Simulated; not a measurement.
# CH2O on ZrC (111), part 3 of 4

This session takes ZrC and sets out to adsorb CH2O from several starts and take the binding apart.

DFT PBE+D3(BJ), scalar-relativistic, plane waves, PAW.

## 4. The lowest end once more, with its density

input.yaml

```yaml
crystal:
  lattice:
    - [6.6085416879, 0.0, 0.0]
    - [-3.3042708439, 5.7231649837, 0.0]
    - [0.0, 0.0, 24.7448146163]
  atoms:
    - { symbol: Zr, position: [0.1666666667, 0.3333333333, 0.323300058] }
    - { symbol: Zr, position: [0.1666666667, 0.8333333333, 0.323300058] }
    - { symbol: Zr, position: [0.6666666667, 0.3333333333, 0.323300058] }
    - { symbol: Zr, position: [0.6666666667, 0.8333333333, 0.323300058] }
    - { symbol: C, position: [0.3333333333, 0.1666666667, 0.3778150319] }
    - { symbol: C, position: [0.3333333333, 0.6666666667, 0.3778150319] }
    - { symbol: C, position: [0.8333333333, 0.1666666667, 0.3778150319] }
    - { symbol: C, position: [0.8333333333, 0.6666666667, 0.3778150319] }
    - { symbol: Zr, position: [0.5, 0.5, 0.4323300058] }
    - { symbol: Zr, position: [0.5, 0.0, 0.4323300058] }
    - { symbol: Zr, position: [0.0, 0.5, 0.4323300058] }
    - { symbol: Zr, position: [0.0, 0.0, 0.4323300058] }
    - { symbol: C, position: [0.6711528855, 0.3331258894, 0.4870801924] }
    - { symbol: C, position: [0.6654250308, 0.8340059905, 0.4881114001] }
    - { symbol: C, position: [0.1630641472, 0.3371965537, 0.4868267246] }
    - { symbol: C, position: [0.1665962709, 0.8286169746, 0.4871387376] }
    - { symbol: Zr, position: [0.8319232013, 0.6677809144, 0.5442932869] }
    - { symbol: Zr, position: [0.8438561526, 0.1661639727, 0.5389193334] }
    - { symbol: Zr, position: [0.3340125365, 0.6562537776, 0.5389158416] }
    - { symbol: Zr, position: [0.3290856217, 0.1710099475, 0.5405529993] }
    - { symbol: C, position: [0.0029435839, 0.4946970145, 0.5977199008] }
    - { symbol: C, position: [0.006290384, 0.0128042409, 0.5865050287] }
    - { symbol: C, position: [0.4862116881, 0.4933709981, 0.5866531444] }
    - { symbol: C, position: [0.4547214735, 0.0506717449, 0.6152629637] }
    - { symbol: C, position: [-0.0485757992, 0.5507170302, 0.6458863159] }
    - { symbol: O, position: [0.4885304247, 1.0176241029, 0.6592978371] }
    - { symbol: H, position: [0.0692814166, 0.7130892844, 0.6673616713] }
    - { symbol: H, position: [-0.2093216101, 0.4347608817, 0.6681427354] }
basis:
  ecutwfc: 420
kpoints:
  mp_grid: { grid: [3, 3, 1] }
hamiltonian:
  xc: pbe
  dispersion: d3bj
scf:
  occupations: { method: gaussian, width: 0.1 }
output:
  forces: true
  eigenvalues: true
  write_density: true
  volumetric_format: npy
efield:
  axis: 3
  dipole_correction: true
  ramp_width: 0.04
```

Launch:

```console
> dft run input.yaml --threads 4 --pin off --max-ram 10240MiB --backend cpu --events-out ev --progress --plain --runs-dir out
```

What it wrote:

```text
[... 43 lines left out ...]
SCF 1 converged in 11 iterations: F = -54077.439240 eV  dr2 = 5.32e-8
SCF converged after 11 iterations
Free energy (F): -54077.439240 eV
Harris-Foulkes:  -54077.439240 eV  (|F-HF|=2.89e-8)
Internal energy: -54077.380083 eV  (E = F + TS)
E sigma→0 (E₀):  -54077.409662 eV
Entropy (-TS):   -0.059157 eV (-2.113 meV/atom)
Fermi energy:    2.158609 eV
Dipole field:    D = -0.027618 V/Å  (p = -0.142845 e·Å, saw-weighted, corrected)
Work function:   Φ+ = 5.0899 eV   Φ− = 4.4065 eV
Levels:          The Fermi level and band energies are counted from a zero that moves with the ramp; work functions are not
--- Per-component energies (eV) ---
  E_band       = -3141.116911
  E_kinetic    = 5339.051209
  E_local      = -178318.141366  (includes V_loc(G=0)·N_el)
  E_nonlocal   = 1347.838409
  E_hartree    = 86376.148505
  E_xc         = -2658.634499
  E_vxc        = -3185.062362  (∫ρ·V_xc dr)
  E_paw        = -36884.860197  (= ΣΔE_a)
  E_vpaw       = -1071.861788  (= ΣTr[D̂ρ^β])
  E_aug_tail   = 0.000110  (compensation charges beyond the density's cutoff)
  E_efield     = 0.001973  (sawtooth field / dipole correction)
  E_vefield    = -5.219846  (∫n·V_field dr)
  E_ewald      = 70728.586893
  E_disp       = -7.371120  (pairwise vdW)
  E_smearing   = -0.059157  (= −TS)
  E_closure    = -0.000000  (closes the sum)
  Σ components = -54077.439240   (vs F -54077.439240, Δ=0.00e0)
--- Forces (eV/Å), atoms counted from 1 ---
  atom   1  Zr    -0.03966259     0.02218135     1.57883783
  atom   2  Zr    -0.00512342    -0.06249849     1.39390340
  atom   3  Zr     0.04682053     0.03849357     1.39240647
  atom   4  Zr    -0.00278351     0.00195510     1.65894943
  atom   5  C     -0.19186534     0.10493063    -1.34890721
  atom   6  C      0.19727332    -0.04181939    -1.59633862
  atom   7  C      0.13747947    -0.15458463    -1.58937961
  atom   8  C     -0.15469420     0.09180172    -1.41359975
  atom   9  Zr     0.23830839    -0.03020547    -0.30651065
  atom  10  Zr    -0.06908019     0.03692160     0.36578096
  atom  11  Zr    -0.30075561     0.17501332     0.16453078
  atom  12  Zr     0.14697964    -0.18784494    -0.30142738
  atom  13  C      0.00425259     0.00252670     0.00030137
  atom  14  C     -0.00038311     0.00083241    -0.00044899
  atom  15  C     -0.00511672    -0.00077574    -0.00272413
  atom  16  C      0.00104276    -0.00152897    -0.00062808
  atom  17  Zr    -0.00429693     0.00245555    -0.01286075
  atom  18  Zr     0.00546727     0.00914003    -0.00401693
  atom  19  Zr    -0.01396050    -0.00883844    -0.00080632
  atom  20  Zr    -0.00139943     0.00016228     0.00026060
  atom  21  C      0.00487953    -0.00177000    -0.00828317
  atom  22  C     -0.00426111    -0.00320181    -0.00057167
  atom  23  C      0.00793593     0.01125342    -0.00393686
  atom  24  C      0.00144254    -0.00003266    -0.01220973
  atom  25  C     -0.00537608     0.01051235     0.02132348
  atom  26  O      0.00475239    -0.00653198     0.01770732
  atom  27  H     -0.00279959    -0.01621054     0.00507622
  atom  28  H      0.00491114     0.00766925     0.00335609
  max |Σ_I F_I| component: 2.16e-4 eV/Å
--- Band table (eV; the first three rows and the last of 5) ---
  k-point 0: bands = ["-46.8258", "-46.7653", "-46.7566", "-46.7498", "-45.9304", "-45.8657", "-45.8549", "-45.8407", "-45.7974", "-45.7925", "-45.7702", "-45.3982", "-25.1495", "-25.1428", "-25.1291", "-25.0584", "-24.9361", "-24.9272", "-24.9214", "-24.6728", "-24.6667", "-24.6665", "-24.5301", "-24.5263", "-24.4563", "-24.4365", "-24.4194", "-24.3398", "-24.3116", "-24.3070", "-24.2723", "-24.0211", "-23.9882", "-23.9480", "-23.9196", "-23.8791", "-23.8683", "-23.8462", "-23.8448", "-23.8264", "-23.7779", "-23.7351", "-23.7298", "-23.7018", "-23.6946", "-23.5765", "-23.4571", "-23.4569", "-21.8273", "-11.9078", "-8.8712", "-7.9201", "-7.8988", "-7.8459", "-7.6859", "-7.2035", "-7.0957", "-6.9950", "-6.8439", "-6.2273", "-6.0313", "-5.8479", "-5.1222", "-4.6599", "-3.9135", "-3.4346", "-2.9509", "-2.8216", "-2.6891", "-2.6578", "-2.0272", "-1.5746", "-1.1475", "-1.1448", "-0.8370", "-0.8361", "-0.8257", "-0.7044", "-0.6127", "-0.5864", "-0.5850", "-0.5582", "-0.5546", "-0.3929", "-0.2014", "-0.1651", "-0.0065", "0.1779", "0.2351", "0.3107", "0.4726", "0.5458", "0.5598", "0.7037", "0.8608", "1.3897", "1.4638", "1.7607", "2.0638", "2.2265", "2.3213", "2.3735", "2.5394", "2.6219", "2.6272", "2.7547", "3.1219", "3.1992", "3.3873", "3.4490", "3.8443", "3.9816", "4.0293", "4.1758", "4.5400", "4.6456", "4.7910", "4.7990", "4.8050", "4.8091", "5.1502", "5.2900", "5.4470", "5.7174", "5.8788", "5.9507", "5.9559", "5.9763", "6.0754", "6.1249"]
  k-point 1: bands = ["-46.8094", "-46.7774", "-46.7565", "-46.7544", "-45.9127", "-45.8777", "-45.8568", "-45.8314", "-45.8067", "-45.7942", "-45.7718", "-45.3994", "-25.0693", "-25.0655", "-25.0258", "-25.0096", "-24.9417", "-24.9223", "-24.9187", "-24.7547", "-24.7511", "-24.6843", "-24.6343", "-24.5644", "-24.3664", "-24.3513", "-24.3001", "-24.2665", "-24.2478", "-24.2263", "-24.1980", "-24.0439", "-24.0147", "-23.9855", "-23.9745", "-23.9406", "-23.9260", "-23.8839", "-23.8481", "-23.8342", "-23.8221", "-23.8005", "-23.7868", "-23.7588", "-23.6995", "-23.5923", "-23.5492", "-23.4759", "-21.8269", "-11.9061", "-8.4354", "-7.8090", "-7.6428", "-7.6274", "-7.5468", "-7.3203", "-7.2029", "-7.0940", "-7.0449", "-6.3902", "-6.2495", "-6.1674", "-4.8423", "-4.6589", "-4.1389", "-3.5364", "-2.5615", "-2.2487", "-2.2061", "-2.1333", "-1.9567", "-1.4450", "-1.1973", "-1.1429", "-1.0214", "-0.9077", "-0.7352", "-0.6841", "-0.6433", "-0.4860", "-0.4474", "-0.4285", "-0.3915", "-0.3025", "-0.2757", "-0.2235", "-0.1839", "-0.1644", "-0.1079", "-0.0188", "0.4467", "0.4776", "0.5757", "0.7409", "0.9904", "1.3099", "1.5005", "1.6606", "1.8492", "1.9017", "1.9844", "2.0407", "2.2434", "2.3560", "2.4218", "2.4638", "2.6090", "3.0641", "3.2223", "3.4813", "3.7566", "3.8206", "4.1168", "4.2644", "4.3557", "4.4449", "4.5153", "4.6350", "4.9534", "5.0472", "5.1100", "5.2895", "5.4027", "5.5348", "5.7614", "5.8034", "5.9347", "5.9826", "6.0841", "6.1997"]
  k-point 2: bands = ["-46.8093", "-46.7774", "-46.7564", "-46.7546", "-45.9125", "-45.8787", "-45.8556", "-45.8315", "-45.8073", "-45.7947", "-45.7711", "-45.3994", "-25.0695", "-25.0654", "-25.0258", "-25.0096", "-24.9418", "-24.9219", "-24.9190", "-24.7546", "-24.7513", "-24.6843", "-24.6344", "-24.5644", "-24.3668", "-24.3508", "-24.3003", "-24.2657", "-24.2486", "-24.2267", "-24.1978", "-24.0455", "-24.0133", "-23.9848", "-23.9739", "-23.9423", "-23.9261", "-23.8831", "-23.8484", "-23.8343", "-23.8226", "-23.7993", "-23.7875", "-23.7583", "-23.6987", "-23.5932", "-23.5489", "-23.4761", "-21.8269", "-11.9061", "-8.4355", "-7.8096", "-7.6423", "-7.6279", "-7.5465", "-7.3204", "-7.2019", "-7.0941", "-7.0466", "-6.3882", "-6.2498", "-6.1679", "-4.8420", "-4.6597", "-4.1382", "-3.5369", "-2.5615", "-2.2498", "-2.2058", "-2.1348", "-1.9556", "-1.4434", "-1.1991", "-1.1416", "-1.0216", "-0.9069", "-0.7340", "-0.6837", "-0.6432", "-0.4862", "-0.4471", "-0.4270", "-0.3947", "-0.3043", "-0.2763", "-0.2225", "-0.1834", "-0.1637", "-0.1071", "-0.0185", "0.4449", "0.4762", "0.5728", "0.7395", "0.9931", "1.3129", "1.4948", "1.6623", "1.8550", "1.9023", "1.9806", "2.0409", "2.2439", "2.3566", "2.4216", "2.4653", "2.6116", "3.0623", "3.2218", "3.4824", "3.7531", "3.8208", "4.1173", "4.2667", "4.3568", "4.4468", "4.5158", "4.6354", "4.9535", "5.0492", "5.1107", "5.2863", "5.4015", "5.5342", "5.7597", "5.8013", "5.9350", "5.9853", "6.0839", "6.2012"]
  k-point 4: bands = ["-46.8099", "-46.7729", "-46.7651", "-46.7499", "-45.9137", "-45.8702", "-45.8654", "-45.8321", "-45.8012", "-45.7924", "-45.7762", "-45.3993", "-25.0762", "-25.0537", "-25.0292", "-25.0095", "-24.9390", "-24.9288", "-24.9154", "-24.7535", "-24.7531", "-24.6881", "-24.6349", "-24.5604", "-24.3858", "-24.3332", "-24.3150", "-24.2715", "-24.2312", "-24.2249", "-24.1948", "-24.0364", "-24.0178", "-23.9823", "-23.9654", "-23.9384", "-23.9230", "-23.8720", "-23.8579", "-23.8425", "-23.8224", "-23.8099", "-23.7726", "-23.7664", "-23.7239", "-23.6171", "-23.5124", "-23.4761", "-21.8269", "-11.8972", "-8.4346", "-7.8030", "-7.6533", "-7.6104", "-7.5469", "-7.2745", "-7.2106", "-7.1275", "-7.0506", "-6.4685", "-6.2317", "-6.1475", "-5.0821", "-4.6382", "-3.9802", "-3.4224", "-2.5861", "-2.2245", "-2.1799", "-2.1427", "-1.9129", "-1.3478", "-1.1772", "-1.1323", "-1.0879", "-0.9132", "-0.7178", "-0.6969", "-0.6622", "-0.4765", "-0.4616", "-0.4037", "-0.3903", "-0.3110", "-0.2878", "-0.2569", "-0.2061", "-0.1600", "-0.0864", "-0.0101", "0.5254", "0.5409", "0.6345", "0.6768", "0.7055", "1.2019", "1.6010", "1.6059", "1.8520", "1.9138", "1.9673", "1.9790", "2.0656", "2.3575", "2.4221", "2.5218", "2.5435", "3.0799", "3.2627", "3.6792", "3.7422", "3.9372", "4.2142", "4.3501", "4.3580", "4.4166", "4.5550", "4.6583", "4.8747", "4.9942", "5.1014", "5.4020", "5.5419", "5.6798", "5.7905", "5.8359", "5.8839", "6.0158", "6.0926", "6.1049"]
```

It took 25 s on 4 threads of Arm Neoverse V1, shared host; peak memory 2.4 GiB.

Read from this run: work function 5.09 eV (top face), 4.41 eV (bottom face); dipole along +c -0.143 e·Å per cell.

Plane-averaged electrostatic potential energy of an electron across the slab, counted from the Fermi level:

z (Å), V (eV) and a bar:
```
     2.20       4.41 #############################
     2.47       4.41 #############################
     3.02       4.41 #############################
     3.30       4.40 #############################
     3.85       4.40 #############################
     4.12       4.39 #############################
     4.67       4.35 #############################
     4.95       4.30 #############################
     5.50       4.07 #############################
     5.77       3.81 ############################
     6.32       2.62 ###########################
     6.60       1.42 #########################
     7.15      -3.81 ##################
     7.42      -9.27 ###########
     7.97     -17.15 
     8.25     -15.18 ###
     8.80      -6.04 ###############
     9.07      -6.48 ##############
     9.62      -6.49 ##############
     9.90      -5.97 ###############
    10.45     -14.79 ###
    10.72     -16.56 #
    11.27      -8.84 ###########
    11.55      -5.54 ################
    12.10      -7.53 #############
    12.37      -6.38 ###############
    12.92     -11.12 ########
    13.20     -15.44 ##
    13.75     -13.04 ######
    14.02      -8.37 ############
    14.57      -4.90 #################
    14.85      -3.29 ###################
    15.40       0.86 ########################
    15.67       1.46 #########################
    16.22       0.59 ########################
    16.50       1.12 #########################
    17.05       4.47 #############################
    17.32       4.87 ##############################
    17.87       5.06 ##############################
    18.15       5.08 ##############################
    18.70       5.09 ##############################
    18.97       5.09 ##############################
    19.52       5.09 ##############################
    19.80       5.09 ##############################
    20.35       5.09 ##############################
    20.62       5.09 ##############################
    21.17       5.09 ##############################
    21.45       5.09 ##############################
    22.00       5.09 ##############################
    22.27       5.09 ##############################
```

Density in a lattice plane of the grid's cell (edges 6.61 and 24.74 Å, at 0.000 of the third edge), which holds Zr and C and O. It is the smooth density of the valence electrons, not physical close to the nuclei.

Ten even steps from '0' (0.00 e/Å³) to '9' (5.92 e/Å³):
```
000000
000000
000000
000000
000000
000000
000900
201100
000000
000000
600600
200200
000000
000000
000000
000000
000000
000000
000000
000000
```
Columns run along the first of these edges and rows up along the second, over one cell in 6 and 20 even steps from the bottom left corner. Atoms in the plane (fractional): Zr at (0.50, 0.43), Zr at (0.00, 0.43), C at (0.01, 0.59), O at (0.49, 0.66).

[end of part 3 of 4]
